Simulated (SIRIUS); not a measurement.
# Ga3Se (Pm-3m) in SIRIUS: equation of state, part 3 of 3

SIRIUS 7.12.0.

### 5 Equation of state, PBEsol, 22.21 Å³/atom (volume scaled by 1.02)

File sirius.json:

```json
{
  "control": {
    "processing_unit": "cpu",
    "std_evp_solver_name": "lapack",
    "gen_evp_solver_name": "lapack",
    "verbosity": 2,
    "print_forces": false,
    "ortho_rf": true,
    "use_second_variation": true,
    "rmt_max": 3.0,
    "num_bands_to_print": 24,
    "save_wf": true
  },
  "parameters": {
    "electronic_structure_method": "full_potential_lapwlo",
    "xc_functionals": ["XC_GGA_X_PBE_SOL", "XC_GGA_C_PBE_SOL"],
    "core_relativity": "dirac",
    "valence_relativity": "iora",
    "num_fv_states": 52,
    "smearing": "fermi_dirac",
    "smearing_width": 0.0018374661,
    "pw_cutoff": 20,
    "gk_cutoff": 3.5,
    "lmax_apw": 10,
    "lmax_rho": 8,
    "lmax_pot": 8,
    "num_mag_dims": 0,
    "auto_rmt": 0,
    "ngridk": [6, 6, 6],
    "shiftk": [0, 0, 0],
    "num_dft_iter": 80,
    "energy_tol": 1e-07,
    "density_tol": 1e-05,
    "use_symmetry": true
  },
  "settings": {"tol_ne": 1e-10},
  "iterative_solver": {"type": "exact"},
  "mixer": {"type": "anderson", "beta": 0.5, "max_history": 8},
  "unit_cell": {
    "lattice_vectors": [[8.4316176819, 0.0, 0.0], [0.0, 8.4316176819, 0.0], [0.0, 0.0, 8.4316176819]],
    "atom_types": ["Ga", "Se"],
    "atom_files": {"Ga": "Ga.json", "Se": "Se.json"},
    "atoms": {"Ga": [[0.5, 0.5, 0.0], [0.5, 0.0, 0.5], [0.0, 0.5, 0.5]], "Se": [[0.0, 0.0, 0.0]]}
  }
}
```

File Ga.json:

```json
{
  "name": "gallium",
  "symbol": "Ga",
  "number": 31,
  "mass": 69.723,
  "rmin": 1e-06,
  "rmt": 2.4,
  "nrmt": 800,
  "rinf": 19.67,
  "core": "1s2s2p",
  "valence": [
    {"basis": [{"enu": -0.04, "dme": 0, "n": 0, "auto": 0}, {"enu": -0.04, "dme": 1, "n": 0, "auto": 0}]},
    {"l": 0, "n": 1, "basis": [{"enu": -0.0079, "dme": 0, "n": 0, "auto": 0}]},
    {"l": 1, "n": 2, "basis": [{"enu": 0.06, "dme": 0, "n": 0, "auto": 0}]},
    {"l": 2, "n": 3, "basis": [{"enu": 0.06, "dme": 0, "n": 0, "auto": 0}]},
    {"l": 3, "n": 4, "basis": [{"enu": 0.06, "dme": 0, "n": 0, "auto": 0}]}
  ],
  "lo": [
    {
      "l": 0,
      "basis": [{"enu": -0.0079, "dme": 0, "n": 0, "auto": 0}, {"enu": -0.0079, "dme": 1, "n": 0, "auto": 0}]
    },
    {
      "l": 0,
      "basis": [{"enu": -5.2443, "dme": 0, "n": 3, "auto": 1}, {"enu": -5.2443, "dme": 1, "n": 3, "auto": 1}]
    },
    {
      "l": 0,
      "basis": [{"enu": -5.2443, "dme": 1, "n": 3, "auto": 1}, {"enu": -0.0079, "dme": 0, "n": 0, "auto": 0}]
    },
    {
      "l": 0,
      "basis": [{"enu": -0.0079, "dme": 0, "n": 0, "auto": 0}, {"enu": 2.7698, "dme": 0, "n": 0, "auto": 0}]
    },
    {"l": 1, "basis": [{"enu": 0.06, "dme": 0, "n": 0, "auto": 0}, {"enu": 0.06, "dme": 1, "n": 0, "auto": 0}]},
    {
      "l": 1,
      "basis": [{"enu": -3.4608, "dme": 0, "n": 3, "auto": 1}, {"enu": -3.4608, "dme": 1, "n": 3, "auto": 1}]
    },
    {
      "l": 1,
      "basis": [{"enu": -3.4608, "dme": 1, "n": 3, "auto": 1}, {"enu": 0.06, "dme": 0, "n": 0, "auto": 0}]
    },
    {"l": 1, "basis": [{"enu": 0.06, "dme": 0, "n": 0, "auto": 0}, {"enu": 3.2544, "dme": 0, "n": 0, "auto": 0}]},
    {"l": 2, "basis": [{"enu": 0.06, "dme": 0, "n": 0, "auto": 0}, {"enu": 0.06, "dme": 1, "n": 0, "auto": 0}]},
    {
      "l": 2,
      "basis": [{"enu": -0.5541, "dme": 0, "n": 3, "auto": 1}, {"enu": -0.5541, "dme": 1, "n": 3, "auto": 1}]
    },
    {
      "l": 2,
      "basis": [{"enu": -0.5541, "dme": 1, "n": 3, "auto": 1}, {"enu": 0.06, "dme": 0, "n": 0, "auto": 0}]
    },
    {"l": 2, "basis": [{"enu": 0.06, "dme": 0, "n": 0, "auto": 0}, {"enu": 3.6711, "dme": 0, "n": 0, "auto": 0}]},
    {"l": 3, "basis": [{"enu": 0.06, "dme": 0, "n": 0, "auto": 0}, {"enu": 0.06, "dme": 1, "n": 0, "auto": 0}]},
    {"l": 3, "basis": [{"enu": 0.06, "dme": 0, "n": 0, "auto": 0}, {"enu": 3.0808, "dme": 0, "n": 0, "auto": 0}]}
  ],
  "free_atom": [... radial grid and density of the free atom, the start of the SCF ...]
}
```

File Se.json:

```json
{
  "name": "selenium",
  "symbol": "Se",
  "number": 34,
  "mass": 78.96,
  "rmin": 1e-06,
  "rmt": 2.4,
  "nrmt": 800,
  "rinf": 13.6,
  "core": "1s2s2p3s",
  "valence": [
    {"basis": [{"enu": -0.04, "dme": 0, "n": 0, "auto": 0}, {"enu": -0.04, "dme": 1, "n": 0, "auto": 0}]},
    {"l": 0, "n": 1, "basis": [{"enu": -0.0883, "dme": 0, "n": 0, "auto": 0}]},
    {"l": 1, "n": 2, "basis": [{"enu": 0.06, "dme": 0, "n": 0, "auto": 0}]},
    {"l": 2, "n": 3, "basis": [{"enu": 0.06, "dme": 0, "n": 0, "auto": 0}]},
    {"l": 3, "n": 4, "basis": [{"enu": 0.06, "dme": 0, "n": 0, "auto": 0}]}
  ],
  "lo": [
    {
      "l": 0,
      "basis": [{"enu": -0.0883, "dme": 0, "n": 0, "auto": 0}, {"enu": -0.0883, "dme": 1, "n": 0, "auto": 0}]
    },
    {
      "l": 0,
      "basis": [{"enu": -0.0883, "dme": 1, "n": 0, "auto": 0}, {"enu": -0.0883, "dme": 2, "n": 0, "auto": 0}]
    },
    {
      "l": 0,
      "basis": [{"enu": -0.0883, "dme": 0, "n": 0, "auto": 0}, {"enu": 1.995, "dme": 0, "n": 0, "auto": 0}]
    },
    {"l": 1, "basis": [{"enu": 0.06, "dme": 0, "n": 0, "auto": 0}, {"enu": 0.06, "dme": 1, "n": 0, "auto": 0}]},
    {
      "l": 1,
      "basis": [{"enu": -5.3006, "dme": 0, "n": 3, "auto": 1}, {"enu": -5.3006, "dme": 1, "n": 3, "auto": 1}]
    },
    {
      "l": 1,
      "basis": [{"enu": -5.3006, "dme": 1, "n": 3, "auto": 1}, {"enu": 0.06, "dme": 0, "n": 0, "auto": 0}]
    },
    {"l": 1, "basis": [{"enu": 0.06, "dme": 0, "n": 0, "auto": 0}, {"enu": 3.2544, "dme": 0, "n": 0, "auto": 0}]},
    {"l": 2, "basis": [{"enu": 0.06, "dme": 0, "n": 0, "auto": 0}, {"enu": 0.06, "dme": 1, "n": 0, "auto": 0}]},
    {
      "l": 2,
      "basis": [{"enu": -1.6595, "dme": 0, "n": 3, "auto": 1}, {"enu": -1.6595, "dme": 1, "n": 3, "auto": 1}]
    },
    {
      "l": 2,
      "basis": [{"enu": -1.6595, "dme": 1, "n": 3, "auto": 1}, {"enu": 0.06, "dme": 0, "n": 0, "auto": 0}]
    },
    {"l": 2, "basis": [{"enu": 0.06, "dme": 0, "n": 0, "auto": 0}, {"enu": 3.6711, "dme": 0, "n": 0, "auto": 0}]},
    {"l": 3, "basis": [{"enu": 0.06, "dme": 0, "n": 0, "auto": 0}, {"enu": 0.06, "dme": 1, "n": 0, "auto": 0}]},
    {"l": 3, "basis": [{"enu": 0.06, "dme": 0, "n": 0, "auto": 0}, {"enu": 3.0808, "dme": 0, "n": 0, "auto": 0}]}
  ],
  "free_atom": [... radial grid and density of the free atom, the start of the SCF ...]
}
```

File sirius_start.json:

```json
{
  "control": {
    "processing_unit": "cpu",
    "std_evp_solver_name": "lapack",
    "gen_evp_solver_name": "lapack",
    "verbosity": 1,
    "print_forces": false,
    "ortho_rf": true,
    "use_second_variation": true,
    "rmt_max": 3.0,
    "num_bands_to_print": 24,
    "save_wf": false
  },
  "parameters": {
    "electronic_structure_method": "full_potential_lapwlo",
    "xc_functionals": ["XC_LDA_X", "XC_LDA_C_PW"],
    "core_relativity": "dirac",
    "valence_relativity": "iora",
    "num_fv_states": 52,
    "smearing": "fermi_dirac",
    "smearing_width": 0.0055123983,
    "pw_cutoff": 20,
    "gk_cutoff": 2.8,
    "lmax_apw": 10,
    "lmax_rho": 8,
    "lmax_pot": 8,
    "num_mag_dims": 0,
    "auto_rmt": 0,
    "ngridk": [2, 2, 2],
    "shiftk": [0, 0, 0],
    "num_dft_iter": 30,
    "energy_tol": 0.01,
    "density_tol": 0.05,
    "use_symmetry": true
  },
  "settings": {"tol_ne": 1e-10},
  "iterative_solver": {"type": "exact"},
  "mixer": {"type": "anderson", "beta": 0.5, "max_history": 8},
  "unit_cell": {
    "lattice_vectors": [[8.4316176819, 0.0, 0.0], [0.0, 8.4316176819, 0.0], [0.0, 0.0, 8.4316176819]],
    "atom_types": ["Ga", "Se"],
    "atom_files": {"Ga": "Ga.json", "Se": "Se.json"},
    "atoms": {"Ga": [[0.5, 0.5, 0.0], [0.5, 0.0, 0.5], [0.0, 0.5, 0.5]], "Se": [[0.0, 0.0, 0.0]]}
  }
}
```

The run is started by

```sh
$ OMP_NUM_THREADS=1 sirius.scf --input=sirius_start.json --output=start.json
$ OMP_NUM_THREADS=1 sirius.scf --input=sirius.json --output=output.json --task=1
```

Wall time 3.8 min (1 thread of Intel Xeon at 2.50GHz (Skylake/Cascade Lake), shared host); peak memory 0.7 GiB.

The run converged. Its results:

```
Free energy                                       : -224671.4227 eV
Band gap on the k mesh                            : none (metal or under the smearing width)
All electrons inside the program's atomic spheres : Se 32.34; Ga 29.45 (radii Ga 2.4, Se 2.4 bohr)
```

### 6 Equation of state, PBEsol, 22.64 Å³/atom (volume scaled by 1.04)

sirius.json, as its differences from that of step 5:

```diff
@@ -39,3 +39,3 @@
   "unit_cell": {
-    "lattice_vectors": [[8.4316176819, 0.0, 0.0], [0.0, 8.4316176819, 0.0], [0.0, 0.0, 8.4316176819]],
+    "lattice_vectors": [[8.4863699804, 0.0, 0.0], [0.0, 8.4863699804, 0.0], [0.0, 0.0, 8.4863699804]],
     "atom_types": ["Ga", "Se"],
```

Ga.json is that of step 5.

Se.json is that of step 5.

sirius_start.json, as its differences from that of step 5:

```diff
@@ -39,3 +39,3 @@
   "unit_cell": {
-    "lattice_vectors": [[8.4316176819, 0.0, 0.0], [0.0, 8.4316176819, 0.0], [0.0, 0.0, 8.4316176819]],
+    "lattice_vectors": [[8.4863699804, 0.0, 0.0], [0.0, 8.4863699804, 0.0], [0.0, 0.0, 8.4863699804]],
     "atom_types": ["Ga", "Se"],
```

Potentials or basis: all-electron FP-LAPW, apw+lo standard.

The run is started by

```sh
$ OMP_NUM_THREADS=1 sirius.scf --input=sirius_start.json --output=start.json
$ OMP_NUM_THREADS=1 sirius.scf --input=sirius.json --output=output.json --task=1
```

It took 4.2 min on 1 thread of Intel Xeon at 2.50GHz (Skylake/Cascade Lake), shared host; peak memory 0.7 GiB.

It converged, with:

```yaml
Free_energy: -224671.3729 eV
Band_gap_on_the_k_mesh: none (metal or under the smearing width)
All_electrons_inside_the_program's_atomic_spheres: Se 32.33; Ga 29.44 (radii Ga 2.4, Se 2.4 bohr)
```

### 7 Equation of state, PBEsol, 23.08 Å³/atom (volume scaled by 1.06)

sirius.json, as its differences from that of step 6:

```diff
@@ -39,3 +39,3 @@
   "unit_cell": {
-    "lattice_vectors": [[8.4863699804, 0.0, 0.0], [0.0, 8.4863699804, 0.0], [0.0, 0.0, 8.4863699804]],
+    "lattice_vectors": [[8.5404247496, 0.0, 0.0], [0.0, 8.5404247496, 0.0], [0.0, 0.0, 8.5404247496]],
     "atom_types": ["Ga", "Se"],
```

File Ga.json:

```json
{
  "name": "gallium",
  "symbol": "Ga",
  "number": 31,
  "mass": 69.723,
  "rmin": 1e-06,
  "rmt": 2.4,
  "nrmt": 800,
  "rinf": 19.67,
  "core": "1s2s2p",
  "valence": [
    {"basis": [{"enu": -0.05, "dme": 0, "n": 0, "auto": 0}, {"enu": -0.05, "dme": 1, "n": 0, "auto": 0}]},
    {"l": 0, "n": 1, "basis": [{"enu": -0.0179, "dme": 0, "n": 0, "auto": 0}]},
    {"l": 1, "n": 2, "basis": [{"enu": 0.05, "dme": 0, "n": 0, "auto": 0}]},
    {"l": 2, "n": 3, "basis": [{"enu": 0.05, "dme": 0, "n": 0, "auto": 0}]},
    {"l": 3, "n": 4, "basis": [{"enu": 0.05, "dme": 0, "n": 0, "auto": 0}]}
  ],
  "lo": [
    {
      "l": 0,
      "basis": [{"enu": -0.0179, "dme": 0, "n": 0, "auto": 0}, {"enu": -0.0179, "dme": 1, "n": 0, "auto": 0}]
    },
    {
      "l": 0,
      "basis": [{"enu": -5.2543, "dme": 0, "n": 3, "auto": 1}, {"enu": -5.2543, "dme": 1, "n": 3, "auto": 1}]
    },
    {
      "l": 0,
      "basis": [{"enu": -5.2543, "dme": 1, "n": 3, "auto": 1}, {"enu": -0.0179, "dme": 0, "n": 0, "auto": 0}]
    },
    {
      "l": 0,
      "basis": [{"enu": -0.0179, "dme": 0, "n": 0, "auto": 0}, {"enu": 2.7598, "dme": 0, "n": 0, "auto": 0}]
    },
    {"l": 1, "basis": [{"enu": 0.05, "dme": 0, "n": 0, "auto": 0}, {"enu": 0.05, "dme": 1, "n": 0, "auto": 0}]},
    {
      "l": 1,
      "basis": [{"enu": -3.4708, "dme": 0, "n": 3, "auto": 1}, {"enu": -3.4708, "dme": 1, "n": 3, "auto": 1}]
    },
    {
      "l": 1,
      "basis": [{"enu": -3.4708, "dme": 1, "n": 3, "auto": 1}, {"enu": 0.05, "dme": 0, "n": 0, "auto": 0}]
    },
    {"l": 1, "basis": [{"enu": 0.05, "dme": 0, "n": 0, "auto": 0}, {"enu": 3.2444, "dme": 0, "n": 0, "auto": 0}]},
    {"l": 2, "basis": [{"enu": 0.05, "dme": 0, "n": 0, "auto": 0}, {"enu": 0.05, "dme": 1, "n": 0, "auto": 0}]},
    {
      "l": 2,
      "basis": [{"enu": -0.5641, "dme": 0, "n": 3, "auto": 1}, {"enu": -0.5641, "dme": 1, "n": 3, "auto": 1}]
    },
    {
      "l": 2,
      "basis": [{"enu": -0.5641, "dme": 1, "n": 3, "auto": 1}, {"enu": 0.05, "dme": 0, "n": 0, "auto": 0}]
    },
    {"l": 2, "basis": [{"enu": 0.05, "dme": 0, "n": 0, "auto": 0}, {"enu": 3.6611, "dme": 0, "n": 0, "auto": 0}]},
    {"l": 3, "basis": [{"enu": 0.05, "dme": 0, "n": 0, "auto": 0}, {"enu": 0.05, "dme": 1, "n": 0, "auto": 0}]},
    {"l": 3, "basis": [{"enu": 0.05, "dme": 0, "n": 0, "auto": 0}, {"enu": 3.0708, "dme": 0, "n": 0, "auto": 0}]}
  ],
  "free_atom": [... radial grid and density of the free atom, the start of the SCF ...]
}
```

File Se.json:

```json
{
  "name": "selenium",
  "symbol": "Se",
  "number": 34,
  "mass": 78.96,
  "rmin": 1e-06,
  "rmt": 2.4,
  "nrmt": 800,
  "rinf": 13.6,
  "core": "1s2s2p3s",
  "valence": [
    {"basis": [{"enu": -0.05, "dme": 0, "n": 0, "auto": 0}, {"enu": -0.05, "dme": 1, "n": 0, "auto": 0}]},
    {"l": 0, "n": 1, "basis": [{"enu": -0.0983, "dme": 0, "n": 0, "auto": 0}]},
    {"l": 1, "n": 2, "basis": [{"enu": 0.05, "dme": 0, "n": 0, "auto": 0}]},
    {"l": 2, "n": 3, "basis": [{"enu": 0.05, "dme": 0, "n": 0, "auto": 0}]},
    {"l": 3, "n": 4, "basis": [{"enu": 0.05, "dme": 0, "n": 0, "auto": 0}]}
  ],
  "lo": [
    {
      "l": 0,
      "basis": [{"enu": -0.0983, "dme": 0, "n": 0, "auto": 0}, {"enu": -0.0983, "dme": 1, "n": 0, "auto": 0}]
    },
    {
      "l": 0,
      "basis": [{"enu": -0.0983, "dme": 1, "n": 0, "auto": 0}, {"enu": -0.0983, "dme": 2, "n": 0, "auto": 0}]
    },
    {
      "l": 0,
      "basis": [{"enu": -0.0983, "dme": 0, "n": 0, "auto": 0}, {"enu": 1.985, "dme": 0, "n": 0, "auto": 0}]
    },
    {"l": 1, "basis": [{"enu": 0.05, "dme": 0, "n": 0, "auto": 0}, {"enu": 0.05, "dme": 1, "n": 0, "auto": 0}]},
    {
      "l": 1,
      "basis": [{"enu": -5.3106, "dme": 0, "n": 3, "auto": 1}, {"enu": -5.3106, "dme": 1, "n": 3, "auto": 1}]
    },
    {
      "l": 1,
      "basis": [{"enu": -5.3106, "dme": 1, "n": 3, "auto": 1}, {"enu": 0.05, "dme": 0, "n": 0, "auto": 0}]
    },
    {"l": 1, "basis": [{"enu": 0.05, "dme": 0, "n": 0, "auto": 0}, {"enu": 3.2444, "dme": 0, "n": 0, "auto": 0}]},
    {"l": 2, "basis": [{"enu": 0.05, "dme": 0, "n": 0, "auto": 0}, {"enu": 0.05, "dme": 1, "n": 0, "auto": 0}]},
    {
      "l": 2,
      "basis": [{"enu": -1.6695, "dme": 0, "n": 3, "auto": 1}, {"enu": -1.6695, "dme": 1, "n": 3, "auto": 1}]
    },
    {
      "l": 2,
      "basis": [{"enu": -1.6695, "dme": 1, "n": 3, "auto": 1}, {"enu": 0.05, "dme": 0, "n": 0, "auto": 0}]
    },
    {"l": 2, "basis": [{"enu": 0.05, "dme": 0, "n": 0, "auto": 0}, {"enu": 3.6611, "dme": 0, "n": 0, "auto": 0}]},
    {"l": 3, "basis": [{"enu": 0.05, "dme": 0, "n": 0, "auto": 0}, {"enu": 0.05, "dme": 1, "n": 0, "auto": 0}]},
    {"l": 3, "basis": [{"enu": 0.05, "dme": 0, "n": 0, "auto": 0}, {"enu": 3.0708, "dme": 0, "n": 0, "auto": 0}]}
  ],
  "free_atom": [... radial grid and density of the free atom, the start of the SCF ...]
}
```

sirius_start.json, as its differences from that of step 6:

```diff
@@ -39,3 +39,3 @@
   "unit_cell": {
-    "lattice_vectors": [[8.4863699804, 0.0, 0.0], [0.0, 8.4863699804, 0.0], [0.0, 0.0, 8.4863699804]],
+    "lattice_vectors": [[8.5404247496, 0.0, 0.0], [0.0, 8.5404247496, 0.0], [0.0, 0.0, 8.5404247496]],
     "atom_types": ["Ga", "Se"],
```

The run is started by

```sh
$ OMP_NUM_THREADS=1 sirius.scf --input=sirius_start.json --output=start.json
$ OMP_NUM_THREADS=1 sirius.scf --input=sirius.json --output=output.json --task=1
```

Wall time 3.9 min (1 thread of Intel Xeon at 2.50GHz (Skylake/Cascade Lake), shared host); peak memory 0.71 GiB.

The run converged. Its results:

- Free energy: -224671.3191 eV
- Band gap on the k mesh: none (metal or under the smearing width)
- All electrons inside the program's atomic spheres: Se 32.33; Ga 29.43 (radii Ga 2.4, Se 2.4 bohr)

### 8 Equation of state, PBEsol

Potentials or basis: all-electron FP-LAPW, apw+lo standard.

No new run: the results of the series are fitted here.

Results:

```
Equilibrium volume : 19.95 Å³/atom (rough: see the caveat)
Bulk modulus       : 53 GPa (rough)
```

Energy against volume, from the lowest point:
| volume (Å³/atom) | energy (meV/atom) |
| --- | --- |
| 20.465 | 0.00 |
| 20.900 | 4.61 |
| 21.335 | 11.78 |
| 21.771 | 20.75 |
| 22.206 | 31.38 |
| 22.642 | 43.82 |
| 23.077 | 57.27 |

Caveat: the minimum lies near or beyond the end of the volumes run.
